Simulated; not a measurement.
**Molecular dynamics of Rb$_{7}$Au$_{8}$O$_{8}$, charge -1**

The input (input.yaml):

```yaml
accuracy: low
crystal:
  lattice:
    - [10.166155, 0.0, 0.0]
    - [0.0, 10.166155, 0.0]
    - [0.0, 0.0, 5.943248]
  atoms:
    - { symbol: Rb, position: [0.20491349, 0.46216484, 0.00766281] }
    - { symbol: Rb, position: [0.3154893, 0.07220245, 0.58885775] }
    - { symbol: Rb, position: [-0.04528871, 0.30748115, 0.54283755] }
    - { symbol: Au, position: [0.34058086, 0.40731359, 0.50954183] }
    - { symbol: Au, position: [0.37286643, 0.6852583, 0.50375176] }
    - { symbol: Au, position: [0.64129379, 0.37452935, 0.48629371] }
    - { symbol: Au, position: [0.144472, 0.11517195, 0.00510396] }
    - { symbol: O, position: [0.0060766, 0.66126491, 0.04238888] }
    - { symbol: O, position: [0.74055542, -0.04326996, -0.11566222] }
    - { symbol: O, position: [0.26263845, -0.03788893, -0.00457701] }
    - { symbol: O, position: [0.00686033, 0.24718583, 0.03669433] }
    - { symbol: Rb, position: [0.01973329, 0.74457184, 0.48308389] }
    - { symbol: Rb, position: [0.65684427, 0.0254239, 0.46913517] }
    - { symbol: Rb, position: [0.77019547, 0.50327771, 0.06658182] }
    - { symbol: Rb, position: [0.52177255, 0.83188797, 0.01463567] }
    - { symbol: Au, position: [0.86676138, 0.80952654, -0.02434612] }
    - { symbol: Au, position: [0.87688995, 0.09771191, -0.08576817] }
    - { symbol: Au, position: [0.14557886, 0.81041826, 0.01964118] }
    - { symbol: Au, position: [0.63404272, 0.64261623, 0.51214103] }
    - { symbol: O, position: [0.47283992, 0.26827753, 0.47256964] }
    - { symbol: O, position: [0.23189455, 0.55346077, 0.56609928] }
    - { symbol: O, position: [0.77754148, 0.50285822, 0.52169925] }
    - { symbol: O, position: [0.52573832, 0.80388424, 0.46431172] }
total_charge: -1
basis:
  ecutwfc: 420.0
kpoints:
  mp_grid: { grid: [1, 1, 2] }
hamiltonian:
  xc: lda
scf:
  occupations: { method: fermi_dirac, width: 0.05 }
  lower_state_search: "off"
md:
  timestep: 1
  n_steps: 400
  ensemble: nvt_langevin
  temperature: 1440.0
  initial_velocities: maxwell_boltzmann
  seed: 693457
  friction: 0.005
```

Command:

```bash
$ dft run input.yaml --threads 2 --pin off --max-ram 5120MiB --backend cpu --events-out ev --progress --plain --runs-dir out
```

It goes on from the last frame of an earlier run, with new velocities.

Output, in part (step lines):

```
md step     0: t =     0.00 fs  T =  1377.4 K  F+E_penalty+E_count = -129544.21674800 eV  E_kin = 4.094957 eV  (15 SCF iters)
md step     1: t =     1.00 fs  T =  1368.1 K  F+E_penalty+E_count = -129544.28024100 eV  E_kin = 4.067379 eV  (10 SCF iters)
md step     2: t =     2.00 fs  T =  1403.0 K  F+E_penalty+E_count = -129544.33437274 eV  E_kin = 4.171117 eV  (10 SCF iters)
md step     3: t =     3.00 fs  T =  1383.0 K  F+E_penalty+E_count = -129544.37392393 eV  E_kin = 4.111672 eV  (10 SCF iters)
md step     4: t =     4.00 fs  T =  1445.9 K  F+E_penalty+E_count = -129544.40097556 eV  E_kin = 4.298618 eV  (10 SCF iters)
md step     5: t =     5.00 fs  T =  1445.6 K  F+E_penalty+E_count = -129544.41509010 eV  E_kin = 4.297709 eV  (6 SCF iters)
md step     6: t =     6.00 fs  T =  1427.3 K  F+E_penalty+E_count = -129544.41157471 eV  E_kin = 4.243438 eV  (7 SCF iters)
md step     7: t =     7.00 fs  T =  1375.5 K  F+E_penalty+E_count = -129544.39382322 eV  E_kin = 4.089335 eV  (6 SCF iters)
[... lines left out ...]
md step   400: t =   400.00 fs  T =  1294.9 K  F+E_penalty+E_count = -129541.79881030 eV  E_kin = 3.849818 eV  (10 SCF iters)
```

The steps, from the saved trajectory:

| time (fs) | T (K) | potential energy less start (eV) |
| --- | --- | --- |
| 0.0 | 1377 | 0.000 |
| 13.0 | 1212 | 0.062 |
| 26.0 | 1185 | 0.469 |
| 39.0 | 1202 | 0.300 |
| 52.0 | 1209 | 0.267 |
| 65.0 | 1206 | 0.579 |
| 78.0 | 1095 | 0.754 |
| 91.0 | 989 | 1.105 |
| 104.0 | 1051 | 1.198 |
| 117.0 | 1003 | 1.091 |
| 130.0 | 1231 | 1.158 |
| 143.0 | 1303 | 1.411 |
| 156.0 | 1505 | 1.285 |
| 169.0 | 1281 | 1.645 |
| 182.0 | 1114 | 1.664 |
| 195.0 | 1284 | 1.135 |
| 208.0 | 1123 | 1.449 |
| 221.0 | 1186 | 1.510 |
| 234.0 | 1032 | 1.542 |
| 247.0 | 986 | 1.469 |
| 260.0 | 1259 | 1.431 |
| 273.0 | 1244 | 1.246 |
| 286.0 | 1335 | 1.766 |
| 299.0 | 1360 | 1.726 |
| 312.0 | 1179 | 2.278 |
| 325.0 | 1150 | 2.177 |
| 338.0 | 1133 | 2.406 |
| 351.0 | 1224 | 2.678 |
| 364.0 | 1308 | 2.304 |
| 377.0 | 1411 | 2.090 |
| 390.0 | 1512 | 2.013 |

The run went to its last step. The mean temperature of the second half is 14 % below the set value. A run of 0.4 ps of so small a system gives no equilibrium averages. Limits of this set-up: coarse k mesh, low accuracy level, charged cell in a uniform background, uncorrected.

Mean squared displacements from the first frame to the last, about the centre of mass: Rb 0.68 Å², Au 0.64 Å², O 0.91 Å².

Last frame:

```xyz
23
Lattice="10.1662 0.0000 0.0000 0.0000 10.1662 0.0000 0.0000 0.0000 5.9432" Properties=species:S:1:pos:R:3
Rb 1.708 4.922 -0.055
Rb 3.170 0.500 3.714
Rb -0.689 2.677 4.071
Au 3.061 4.034 2.960
Au 3.352 6.894 2.971
Au 5.921 3.920 3.418
Au 1.833 1.188 0.786
O -0.227 7.728 -0.838
O 7.615 0.469 0.710
O 3.107 -0.233 0.435
O 0.833 2.873 0.676
Rb -0.252 8.075 2.116
Rb 6.488 0.357 3.485
Rb 7.125 5.134 0.334
Rb 4.429 7.477 0.019
Au 8.676 9.211 -0.270
Au 9.296 1.812 0.909
Au 1.455 8.736 -0.536
Au 6.228 6.715 3.233
O 4.373 2.837 3.444
O 1.734 5.603 2.722
O 7.489 5.206 3.426
O 4.987 8.132 3.301
```

Run time: 15 min on 2 threads of Intel(R) Xeon(R) 6975P-C (Granite Rapids), on a shared host, peak memory 1.3 GiB.
